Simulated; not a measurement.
# SiO2: a line through a two-coordinate scan, part 2 of 2

One line of a two-coordinate grid on SiO2 (P3_221, No. 154; 9 atoms in the cell): shift of Si1 along [1 0 0] is varied, at c/a of the conventional cell at fixed volume = 1.073.

DFT PBE+D3(BJ), scalar-relativistic, plane waves, PAW. Earlier steps stand in the parts before.

## Step 6: Point (0.065 Å, 1.073)

Input file input.yaml:

```yaml
crystal:
  lattice:
    - [4.9620131776, 0.0, 0.0]
    - [-2.4810065888, 4.2972294657, 0.0]
    - [0.0, 0.0, 5.3257287435]
  atoms:
    - { symbol: Si, position: [0.4794675422, 0.0, 0.6666666667] }
    - { symbol: Si, position: [0.0, 0.4794675422, 0.3333333333] }
    - { symbol: Si, position: [0.5205324578, 0.5205324578, 0.0] }
    - { symbol: O, position: [0.2737061067, 0.4101938265, 0.220018525] }
    - { symbol: O, position: [0.5898061735, 0.8635122802, 0.8866851916] }
    - { symbol: O, position: [0.1364877198, 0.7262938933, 0.5533518583] }
    - { symbol: O, position: [0.4101938265, 0.2737061067, 0.779981475] }
    - { symbol: O, position: [0.8635122802, 0.5898061735, 0.1133148084] }
    - { symbol: O, position: [0.7262938933, 0.1364877198, 0.4466481417] }
basis:
  ecutwfc: 520.0
kpoints:
  mp_grid: { grid: [6, 6, 4] }
hamiltonian:
  xc: pbe
  pseudopotentials: { kind: paw, paw: { folder: soft_1 } }
  dispersion: d3bj
scf:
  occupations: { method: gaussian, width: 0.05 }
output:
  forces: true
  stress: true
  eigenvalues: true
```

The run is started by

```sh
$ dft run input.yaml --threads 2 --pin off --max-ram 4096MiB --backend cpu --events-out ev --progress --plain --runs-dir out
```

Log, cut to the lines that bear on the results:

```text
[...]
SCF converged after 8 iterations
Free energy (F): -5323.200797 eV
[...]
E sigma→0 (E₀):  -5323.200797 eV
Fermi energy:    5.387114 eV
[...]
--- Forces (eV/Å), atoms counted from 1 ---
  atom   1  Si    -2.62850736    -0.00000000    -0.00000000
  atom   2  Si     1.31425368    -2.27635415     0.00000000
  atom   3  Si     1.31425368     2.27635415    -0.00000000
  atom   4  O     -1.58011944    -0.12609020     1.19788388
  atom   5  O      0.89925704    -1.30537848     1.19788388
  atom   6  O      0.68086240     1.43146868     1.19788388
  atom   7  O      0.68086240    -1.43146868    -1.19788388
  atom   8  O     -1.58011944     0.12609020    -1.19788388
[...]
--- Stress (GPa, compression-positive) ---
       -2.258922      -0.000000      -0.000000
       -0.000000      -2.258922       0.000000
       -0.000000       0.000000       8.834006
  P = ⅓ Tr σ = 1.4387 GPa (14.387 kbar)
--- Band table (eV; the first three rows and the last of 24) ---
[...]
```

Wall time 11 s (2 threads of Arm Neoverse N1, shared host); peak memory 0.38 GiB.

That is 36 meV/atom from the zero.

## Step 7: Point (0.130 Å, 1.073)

input.yaml: that of step 6 with these lines changed.

```diff
@@ -6,5 +6,5 @@
   atoms:
-    - { symbol: Si, position: [0.4794675422, 0.0, 0.6666666667] }
-    - { symbol: Si, position: [0.0, 0.4794675422, 0.3333333333] }
-    - { symbol: Si, position: [0.5205324578, 0.5205324578, 0.0] }
+    - { symbol: Si, position: [0.4926856901, 0.0, 0.6666666667] }
+    - { symbol: Si, position: [0.0, 0.4926856901, 0.3333333333] }
+    - { symbol: Si, position: [0.5073143099, 0.5073143099, 0.0] }
     - { symbol: O, position: [0.2737061067, 0.4101938265, 0.220018525] }
```

The run is started by

```sh
$ dft run input.yaml --threads 2 --pin off --max-ram 4096MiB --backend cpu --events-out ev --progress --plain --runs-dir out
```

Log, cut to the lines that bear on the results:

```text
Warning: RAYON_NUM_THREADS=2 ignored (pool sized by the plan → 2); use --threads N
[...]
[... 4 set-up lines as earlier in the session ...]
[...]
Crystal: 9 atoms, lattice volume = 113.560 Å³
Basis set: ecut = 520 eV, 3085 PW (Γ), exchange–correlation on 80×80×80 points (8 copies of the dense FFT grid, shifted against one another)
Bands: 33, of which v1, the nominal top of the filled ones, is band 24 counted from 1 (23 counted from 0)
[... 2 set-up lines as earlier in the session ...]
k-points: 24 of 144 (time reversal used)
[...]
SCF iter   1: F=—  HF=-5327.575186 eV  |F-HF|=—  |Δ(HF+E_count)|=         —  Δρ=1.34e-1  dr2=1.83e1  ethr=3.10e-3  ⟨swp⟩=6.7  Hψ=4124  notcnv=0  defer=12
[...]
SCF iter   8: F=-5322.468227 eV  HF=-5322.468227 eV  |F-HF|=8.93e-9  |Δ(HF+E_count)|=   5.41e-7  Δρ=2.71e-6  dr2=7.58e-9  ethr=2.08e-10  ⟨swp⟩=13.9  Hψ=4630  notcnv=0
[...]
SCF converged after 8 iterations
Free energy (F): -5322.468227 eV
[...]
E sigma→0 (E₀):  -5322.468227 eV
Fermi energy:    5.323261 eV
[...]
--- Forces (eV/Å), atoms counted from 1 ---
  atom   1  Si    -4.80686351    -0.00000000    -0.00000000
  atom   2  Si     2.40343175    -4.16286591     0.00000000
  atom   3  Si     2.40343175     4.16286591    -0.00000000
  atom   4  O     -2.76693128    -0.25590251     2.23263909
  atom   5  O      1.60508372    -2.26828152     2.23263909
  atom   6  O      1.16184756     2.52418403     2.23263909
  atom   7  O      1.16184756    -2.52418403    -2.23263909
  atom   8  O     -2.76693128     0.25590251    -2.23263909
[...]
--- Stress (GPa, compression-positive) ---
       -2.174127      -0.000000      -0.000000
       -0.000000      -2.174127       0.000000
       -0.000000       0.000000      17.232754
  P = ⅓ Tr σ = 4.2948 GPa (42.948 kbar)
--- Band table (eV; the first three rows and the last of 24) ---
[...]
```

It took 11 s on 2 threads of Arm Neoverse N1, shared host; peak memory 0.38 GiB.

Energy on the map's scale: 118 meV/atom.

## Step 8: Point (0.195 Å, 1.073)

input.yaml: that of step 7 with these lines changed.

```diff
@@ -6,5 +6,5 @@
   atoms:
-    - { symbol: Si, position: [0.4926856901, 0.0, 0.6666666667] }
-    - { symbol: Si, position: [0.0, 0.4926856901, 0.3333333333] }
-    - { symbol: Si, position: [0.5073143099, 0.5073143099, 0.0] }
+    - { symbol: Si, position: [0.5059038381, 0.0, 0.6666666667] }
+    - { symbol: Si, position: [0.0, 0.5059038381, 0.3333333333] }
+    - { symbol: Si, position: [0.4940961619, 0.4940961619, 0.0] }
     - { symbol: O, position: [0.2737061067, 0.4101938265, 0.220018525] }
```

The run is started by

```sh
$ dft run input.yaml --threads 2 --pin off --max-ram 4096MiB --backend cpu --events-out ev --progress --plain --runs-dir out
```

Log, cut to the lines that bear on the results:

```text
Warning: RAYON_NUM_THREADS=2 ignored (pool sized by the plan → 2); use --threads N
[...]
[... 4 set-up lines as earlier in the session ...]
[...]
Crystal: 9 atoms, lattice volume = 113.560 Å³
Basis set: ecut = 520 eV, 3085 PW (Γ), exchange–correlation on 80×80×80 points (8 copies of the dense FFT grid, shifted against one another)
Bands: 33, of which v1, the nominal top of the filled ones, is band 24 counted from 1 (23 counted from 0)
[... 2 set-up lines as earlier in the session ...]
k-points: 24 of 144 (time reversal used)
[...]
SCF iter   1: F=—  HF=-5326.755754 eV  |F-HF|=—  |Δ(HF+E_count)|=         —  Δρ=1.38e-1  dr2=1.91e1  ethr=3.10e-3  ⟨swp⟩=6.9  Hψ=4168  notcnv=0  defer=5
[...]
SCF iter   8: F=-5321.315338 eV  HF=-5321.315338 eV  |F-HF|=1.03e-8  |Δ(HF+E_count)|=   7.10e-7  Δρ=2.64e-6  dr2=7.23e-9  ethr=2.08e-10  ⟨swp⟩=13.4  Hψ=4575  notcnv=0
[...]
SCF converged after 8 iterations
Free energy (F): -5321.315338 eV
[...]
E sigma→0 (E₀):  -5321.315338 eV
Fermi energy:    5.237152 eV
[...]
--- Forces (eV/Å), atoms counted from 1 ---
  atom   1  Si    -6.89042357    -0.00000000    -0.00000000
  atom   2  Si     3.44521178    -5.96728185     0.00000000
  atom   3  Si     3.44521178     5.96728185    -0.00000000
  atom   4  O     -3.92301291    -0.39312289     3.41794018
  atom   5  O      2.30196087    -3.20086740     3.41794018
  atom   6  O      1.62105204     3.59399029     3.41794018
  atom   7  O      1.62105204    -3.59399029    -3.41794018
  atom   8  O     -3.92301291     0.39312289    -3.41794018
[...]
--- Stress (GPa, compression-positive) ---
       -1.213265      -0.000000      -0.000000
       -0.000000      -1.213265       0.000000
       -0.000000       0.000000      28.041012
  P = ⅓ Tr σ = 8.5382 GPa (85.382 kbar)
--- Band table (eV; the first three rows and the last of 24) ---
[...]
```

It took 11 s on 2 threads of Arm Neoverse N1, shared host; peak memory 0.38 GiB.

Energy on the map's scale: 246 meV/atom.

## Step 9: The line in numbers

The summary covers parts 1 to 2.

```
shift of Si1 along [1 0 0], its symmetry partners moved as symmetry demands (measured in the relaxed cell) (Å)  step  energy (meV/atom)  slope (meV/atom per Å)  pressure (GPa)  band gap on the k-mesh (eV)  largest force on an atom (eV/Å)
                                                                                                        −0.195     –                189                   −2005             4.9                         5.61                              6.0
                                                                                                        −0.130     3                 81                   −1322             1.8                         5.72                              3.9
                                                                                                        −0.065     4                 18                    −602             0.2                         5.79                              1.8
                                                                                                         0.000     5                2.9                     139             0.1                         5.81                              0.5
                                                                                                         0.065     6                 36                     884             1.4                         5.79                              2.6
                                                                                                         0.130     7                118                    1617             4.3                         5.72                              4.8
                                                                                                         0.195     8                246                    2318             8.5                         5.59                              6.9
```

Energies count from the relaxed crystal. Rows without a step come from runs not printed here or follow by symmetry. Slopes come from the forces (and the stress, where the cell changes), not from differences of energies.

Along the line the energy is lowest at 0.000 Å, 2.9 meV/atom from the zero. Energies and slopes round the minimum, fitted together, put the minimum at −0.0120 Å, with a curvature of about 11000 meV/atom per Å². The highest point computed, at 0.195 Å, lies 243 meV/atom above the lowest. This is one cut through a surface in two coordinates; the map's lowest point lies off it. A rigid map gives upper bounds: relaxing the other coordinates can only lower a point.

These are semilocal Kohn-Sham gaps, which aren't the measured quantity. Such gaps usually fall short of the measured ones.
